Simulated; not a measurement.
# RbH3O2: one candidate structure, part 3 of 4

Where does RbH3O2 go from the start given, structure listed in a database for this formula (Cmc2_1, No. 36)?

DFT PBE, scalar-relativistic, plane waves, PAW. The steps go on from the part before.

## 4. Relaxation repeated from the new cell

File input.yaml:

```yaml
crystal:
  lattice:
    - [2.114544908, -5.7568139896, 0.0]
    - [2.114544908, 5.7568139896, 0.0]
    - [0.0, 0.0, 6.0864530975]
  atoms:
    - { symbol: Rb, position: [0.1523272711, 0.8476727289, 0.2816151393] }
    - { symbol: Rb, position: [0.8476727289, 0.1523272711, 0.7816151393] }
    - { symbol: H, position: [0.512594919, 0.487405081, 0.0014421366] }
    - { symbol: H, position: [0.487405081, 0.512594919, 0.5014421366] }
    - { symbol: H, position: [0.0831986989, 0.3027441448, 0.3014265484] }
    - { symbol: H, position: [0.9168013011, 0.6972558552, 0.8014265484] }
    - { symbol: H, position: [0.3027441448, 0.0831986989, 0.8014265484] }
    - { symbol: H, position: [0.6972558552, 0.9168013011, 0.3014265484] }
    - { symbol: O, position: [0.1619557435, 0.8380442565, 0.773512479] }
    - { symbol: O, position: [0.5310553589, 0.4689446411, 0.8446761483] }
    - { symbol: O, position: [0.8380442565, 0.1619557435, 0.273512479] }
    - { symbol: O, position: [0.4689446411, 0.5310553589, 0.3446761483] }
basis:
  ecutwfc: 420
kpoints:
  mp_grid: { grid: [6, 6, 4] }
hamiltonian:
  xc: pbe
scf:
  occupations: { method: gaussian, width: 0.02 }
output:
  forces: true
  stress: true
  eigenvalues: true
relax:
  adjacent_minimum: "off"
  f_tol: 0.01
  max_steps: 80
  cell: { stress_tol: 0.05 }
```

The run is started by

```
dft run input.yaml --threads 1 --pin off --max-ram 2560MiB --backend cpu --events-out ev --progress --plain --runs-dir out
```

The program printed:

```text
Warning: RAYON_NUM_THREADS=1 ignored (pool sized by the plan → 1); use --threads N
Engine: dft, aarch64-unknown-linux-gnu
Pseudopotentials: kind: paw
Pseudopotential: Rb, paw, valence charge 9, recommended cutoff 420 eV (normal), Rb.paw
Pseudopotential: H, paw, valence charge 1, recommended cutoff 420 eV (normal), H.paw
Pseudopotential: O, paw, valence charge 6, recommended cutoff 420 eV (normal), O.paw
Functional definition: PBE
  parameter kappa = 0.804
  parameter beta = 0.06672455060314922
  exchange = pbe_x(kappa = kappa, mu = beta*pi^2/3)
  correlation = pbe_c(beta = beta)
Crystal: 12 atoms, lattice volume = 148.181 Å³
Basis set: ecut = 420 eV, 2909 PW (Γ), exchange–correlation on 90×90×90 points (8 copies of the dense FFT grid, shifted against one another)
Bands: 36, of which v1, the nominal top of the filled ones, is band 24 counted from 1 (23 counted from 0)
Symmetry: 4 space group operations
Space group: Cmc21 (ITA 36), of the structure as read, at distance tolerance 5.3e-5 Å
k-points: 39 of 144 (time reversal used)
Non-local potential: Rb, projectors of the file, l = 0: 3, l = 1: 2, l = 2: 2
Non-local potential: H, projectors of the file, l = 0: 2, l = 1: 1
Non-local potential: O, projectors of the file, l = 0: 2, l = 1: 2, l = 2: 1
PAW form: soft (Blöchl's): semilocal exchange-correlation on the pseudo side does not see the compensation charge
PAW one-centre angular grid: Rb, 110 points (default); XC on 64 Gauss nodes
PAW one-centre angular grid: H, 110 points (default); XC on 64 Gauss nodes
PAW one-centre angular grid: O, 110 points (default); XC on 64 Gauss nodes
Initial density: superposition of atomic densities (neutral atoms: chi_scale 0, normalization atom), corrected by the library's trained network
Initial wavefunctions: pseudopotential atomic-orbital guess
Functional: x = pbe(κ = 0.804, μ = 0.2195149727645171), c = pbe(β = 0.06672455060314922)
SCF iter   1: F=—  HF=-8904.469650 eV  |F-HF|=—  |Δ(HF+E_count)|=         —  Δρ=2.19e-3  dr2=4.62e-3  ethr=1.77e-3  ⟨swp⟩=7.5  Hψ=7614  notcnv=0  defer=36
preconditioner: auto → Resta (q_TF=auto, 2.261 Å⁻¹)  ε∞=2.7  [insulator: Δε(μ)=4.152 eV  Ē_g=15.631 eV  σ=0.020 eV  W_gap=1.00  n_scr=28 (ndim 8)  ℏωp=20.2 eV  f_vac=0.100  D(μ)=0.00/eV (n_scr^D=0)  ε∞_Penn≈2.7]
SCF iter   2: F=—  HF=-8904.467355 eV  |F-HF|=—  |Δ(HF+E_count)|=   2.29e-3  Δρ=1.01e-3  dr2=1.03e-3  ethr=9.62e-6  ⟨swp⟩=2.8  Hψ=2696  notcnv=0  defer=227
SCF iter   3: F=—  HF=-8904.467129 eV  |F-HF|=—  |Δ(HF+E_count)|=   2.25e-4  Δρ=4.00e-4  dr2=2.22e-4  ethr=2.15e-6  ⟨swp⟩=2.1  Hψ=2144  notcnv=0  defer=227
SCF iter   4: F=—  HF=-8904.467149 eV  |F-HF|=—  |Δ(HF+E_count)|=   1.95e-5  Δρ=9.95e-5  dr2=1.42e-5  ethr=4.63e-7  ⟨swp⟩=2.1  Hψ=2040  notcnv=0  defer=227
SCF iter   5: F=—  HF=-8904.467178 eV  |F-HF|=—  |Δ(HF+E_count)|=   2.87e-5  Δρ=3.09e-5  dr2=1.36e-6  ethr=2.95e-8  ⟨swp⟩=2.8  Hψ=2280  notcnv=0  defer=227
SCF iter   6: F=-8904.467179 eV  HF=-8904.467179 eV  |F-HF|=4.06e-8  |Δ(HF+E_count)|=   1.72e-6  Δρ=7.98e-6  dr2=8.49e-8  ethr=2.08e-10  ⟨swp⟩=10.5  Hψ=8544  notcnv=0
SCF 1 converged in 6 iterations: F = -8904.467179 eV  dr2 = 8.49e-8
relax step   1: F+E_penalty+E_count = -8904.46717940 eV  Δ(F+E_penalty+E_count) = +0.000e0 eV  max|allowed force component| = 4.154e-3 eV/Å  Δτ_max = 0.0000 Å  P = +0.009 GPa  Ω = 148.181 Å³  (6 SCF iters, dr2 threshold 1.00e-7 eV, accepted)
Initial density: handed on by an earlier stage of this run
Initial wavefunctions: pseudopotential atomic-orbital guess (no wavefunctions were taken with the density)
iter 1 solved again at ethr=2.00e-7 eV; its pass at ethr=3.10e-3 eV (dr2=9.60e-5 eV) is discarded
SCF iter   1: F=—  HF=-8904.467163 eV  |F-HF|=—  |Δ(HF+E_count)|=         —  Δρ=8.13e-6  dr2=8.78e-8  ethr=2.00e-7  ⟨swp⟩=4.2  Hψ=12068  notcnv=0
preconditioner: auto → Resta (q_TF=auto, 2.261 Å⁻¹)  ε∞=2.7  [insulator: Δε(μ)=4.148 eV  Ē_g=15.614 eV  σ=0.020 eV  W_gap=1.00  n_scr=28 (ndim 8)  ℏωp=20.2 eV  f_vac=0.099  D(μ)=0.00/eV (n_scr^D=0)  ε∞_Penn≈2.7]
SCF iter   2: F=—  HF=-8904.467179 eV  |F-HF|=—  |Δ(HF+E_count)|=   1.60e-5  Δρ=4.22e-6  dr2=2.34e-8  ethr=1.83e-10  ⟨swp⟩=3.7  Hψ=2926  notcnv=0
SCF iter   3: F=—  HF=-8904.467179 eV  |F-HF|=—  |Δ(HF+E_count)|=   2.36e-8  Δρ=2.18e-6  dr2=8.35e-9  ethr=4.88e-11  ⟨swp⟩=2.1  Hψ=1816  notcnv=0
SCF iter   4: F=—  HF=-8904.467179 eV  |F-HF|=—  |Δ(HF+E_count)|=   1.51e-8  Δρ=6.69e-7  dr2=5.78e-10  ethr=1.74e-11  ⟨swp⟩=2.0  Hψ=2106  notcnv=0
SCF iter   5: F=-8904.467179 eV  HF=-8904.467179 eV  |F-HF|=2.00e-11  |Δ(HF+E_count)|=  4.29e-10  Δρ=2.85e-7  dr2=8.50e-11  ethr=1.00e-12  ⟨swp⟩=6.5  Hψ=5545  notcnv=0
SCF 2 converged in 5 iterations: F = -8904.467179 eV  dr2 = 8.50e-11
relax step   2: F+E_penalty+E_count = -8904.46717944 eV  Δ(F+E_penalty+E_count) = -3.799e-8 eV  max|allowed force component| = 4.091e-3 eV/Å  Δτ_max = 0.0000 Å  P = +0.009 GPa  Ω = 148.181 Å³  stress off target by 2.95e-2 GPa  SCF on the basis re-selected at this cell (its energy is not comparable with the rows above)  (5 SCF iters)
basis re-selected at this cell: Δ(F+E_penalty+E_count) = -3.799e-8 eV, ΔP = -0.000 GPa vs the last step (what re-selecting the basis moved, of the pressure what is left beyond the Pulay correction that the steps carried, after the strain that the cell walked since its last selection, with what the two solves' SCF thresholds leave and, on support functions, any second-order correction that the steps lacked; it is no measure of the basis error at this ecutwfc). This SCF's stress stands 2.95e-2 GPa from its target on what of the cell is left free (relax.cell.stress_tol is 5.00e-2 GPa) and its largest allowed force component is 4.09e-3 eV/Å (relax.f_tol is 1.00e-2 eV/Å): within both
SCF converged after 5 iterations
Free energy (F): -8904.467179 eV
Harris-Foulkes:  -8904.467179 eV  (|F-HF|=2.00e-11)
Internal energy: -8904.467179 eV  (E = F + TS)
E sigma→0 (E₀):  -8904.467179 eV
Fermi energy:    3.804170 eV
--- Per-component energies (eV) ---
  E_band       = -319.931865
  E_kinetic    = 1171.494595
  E_local      = -2979.450181  (includes V_loc(G=0)·N_el)
  E_nonlocal   = 548.290381
  E_hartree    = 941.805685
  E_xc         = -611.856338
  E_vxc        = -722.031473  (∫ρ·V_xc dr)
  E_paw        = -5872.458486  (= ΣΔE_a)
  E_vpaw       = -221.849133  (= ΣTr[D̂ρ^β])
  E_aug_tail   = 0.002905  (compensation charges beyond the density's cutoff)
  E_ewald      = -2102.295741
  E_smearing   = -0.000000  (= −TS)
  E_closure    = 0.000000  (closes the sum)
  Σ components = -8904.467179   (vs F -8904.467179, Δ=0.00e0)
--- Forces (eV/Å), atoms counted from 1 ---
  atom   1  Rb     0.00000000    -0.00116405    -0.00017262
  atom   2  Rb     0.00000000     0.00116405    -0.00017262
  atom   3  H      0.00000000     0.00012068     0.00296013
  atom   4  H      0.00000000    -0.00012068     0.00296013
  atom   5  H      0.00102128    -0.00072723    -0.00025456
  atom   6  H     -0.00102128     0.00072723    -0.00025456
  atom   7  H      0.00102128     0.00072723    -0.00025456
  atom   8  H     -0.00102128    -0.00072723    -0.00025456
  atom   9  O      0.00000000    -0.00409141    -0.00120527
  atom  10  O      0.00000000     0.00197186    -0.00107190
  atom  11  O      0.00000000     0.00409141    -0.00120527
  atom  12  O      0.00000000    -0.00197186    -0.00107190
  max |Σ_I F_I| component: 2.45e-6 eV/Å
--- Stress (GPa, compression-positive) ---
       -0.004960       0.000000       0.000000
        0.000000       0.029469       0.000000
        0.000000       0.000000       0.001370
  P = ⅓ Tr σ = 0.0086 GPa (0.086 kbar)
--- Band table (eV; the first three rows and the last of 39) ---
  k-point 0: bands = ["-22.9211", "-22.8872", "-16.6415", "-16.5991", "-14.8827", "-14.5929", "-7.2338", "-7.1214", "-6.9794", "-6.9652", "-6.9504", "-6.8665", "-4.5816", "-4.5075", "-3.2685", "-1.8966", "-1.2445", "-0.7173", "0.7550", "0.7629", "1.2633", "1.4473", "1.6126", "1.6728", "5.8780", "8.8962", "9.1401", "9.5727", "9.8436", "10.7684", "10.8847", "10.9567", "11.2629", "11.5245", "11.8442", "11.9048"]
  k-point 1: bands = ["-22.9156", "-22.8915", "-16.6403", "-16.6105", "-14.8432", "-14.6382", "-7.1561", "-7.1072", "-6.9926", "-6.9488", "-6.9348", "-6.8753", "-4.5781", "-4.5256", "-3.0571", "-2.0636", "-1.2423", "-0.9135", "0.6218", "0.6230", "1.3145", "1.4799", "1.5588", "1.6394", "6.3947", "8.7546", "8.9294", "9.4687", "9.6197", "10.9814", "10.9906", "11.2091", "11.4267", "11.6769", "12.0467", "12.2865"]
  k-point 2: bands = ["-22.9029", "-22.9029", "-16.6304", "-16.6304", "-14.7436", "-14.7436", "-7.0793", "-7.0793", "-6.9744", "-6.9744", "-6.9017", "-6.9017", "-4.5591", "-4.5591", "-2.5433", "-2.5433", "-1.1698", "-1.1698", "0.4949", "0.4949", "1.4346", "1.4346", "1.5592", "1.5592", "7.5435", "7.5435", "9.0523", "9.0523", "10.4883", "10.4883", "11.3269", "11.3269", "11.6569", "11.6569", "12.5547", "12.5547"]
  k-point 38: bands = ["-22.9014", "-22.9014", "-16.6443", "-16.6443", "-14.7376", "-14.7376", "-7.0648", "-7.0648", "-6.9309", "-6.9309", "-6.9291", "-6.9291", "-4.4886", "-4.4886", "-2.5500", "-2.5500", "-1.1680", "-1.1680", "0.4341", "0.4341", "1.2925", "1.2925", "1.4666", "1.4666", "8.4280", "8.4280", "8.8933", "8.8933", "9.4918", "9.4918", "11.3610", "11.3610", "11.7666", "11.7666", "12.3411", "12.3411"]
--- Relaxed structure (1 steps of the walk, 1 accepted, 1 SCFs on fresh bases) ---
  F+E_penalty+E_count = -8904.46717944 eV   max|allowed force component| = 4.091e-3 eV/Å   (the final SCF, on the basis selected at the relaxed cell)
  cell:  # Å, volume = 148.1813 Å³
    - [2.114544908, -5.7568139896, 0.0]
    - [2.114544908, 5.7568139896, 0.0]
    - [0.0, 0.0, 6.0864530975]
  atoms:
    - { symbol: Rb, position: [0.1523272711, 0.8476727289, 0.2816151393] }
    - { symbol: Rb, position: [0.8476727289, 0.1523272711, 0.7816151393000002] }
    - { symbol: H, position: [0.512594919, 0.48740508099999996, 0.0014421366] }
    - { symbol: H, position: [0.48740508099999996, 0.512594919, 0.5014421366000001] }
    - { symbol: H, position: [0.0831986989, 0.3027441448, 0.3014265484] }
    - { symbol: H, position: [0.9168013011, 0.6972558551999999, 0.8014265484] }
    - { symbol: H, position: [0.3027441448, 0.0831986989, 0.8014265484] }
    - { symbol: H, position: [0.6972558551999999, 0.9168013011, 0.3014265484] }
    - { symbol: O, position: [0.16195574349999992, 0.8380442565000001, 0.7735124790000001] }
    - { symbol: O, position: [0.5310553589, 0.4689446411, 0.8446761483] }
    - { symbol: O, position: [0.8380442565000001, 0.16195574349999992, 0.27351247900000003] }
    - { symbol: O, position: [0.4689446411, 0.5310553589, 0.34467614830000004] }
```

It took 37 s on 1 thread of Arm Neoverse V2, shared host; peak memory 0.46 GiB.

Relaxation path:

| step | energy from step 1 (eV/cell) | largest force component (eV/Å) | pressure (GPa) | volume (Å³) |
| --- | --- | --- | --- | --- |
| 1 | 0.0000 | 0.0042 | 0.01 | 148.18 |
| 2 | 0.0000 | 0.0041 | 0.01 | 148.18 |

Step 1 is the start. Step 2 repeats the geometry before it on a plane-wave basis chosen anew for that cell, so its energy need not be comparable with the rows above.

Lengths and angles in the start's conventional setting:

|  | before | after | change |
| --- | --- | --- | --- |
| a (Å) | 4.229 | 4.229 | 0.0 % |
| b (Å) | 11.514 | 11.514 | 0.0 % |
| c (Å) | 6.086 | 6.086 | 0.0 % |
| volume (Å³/atom) | 12.35 | 12.35 | 0.0 % |
| shortest distance (Å) | 0.978 | 0.978 | 0.0 % |
| space group (0.01 Å) | Cmc2_1 | Cmc2_1 | same |

The run keeps the 4 symmetry operations of the start, so it could not have lowered the symmetry.

(Continued in part 4 of 4.)
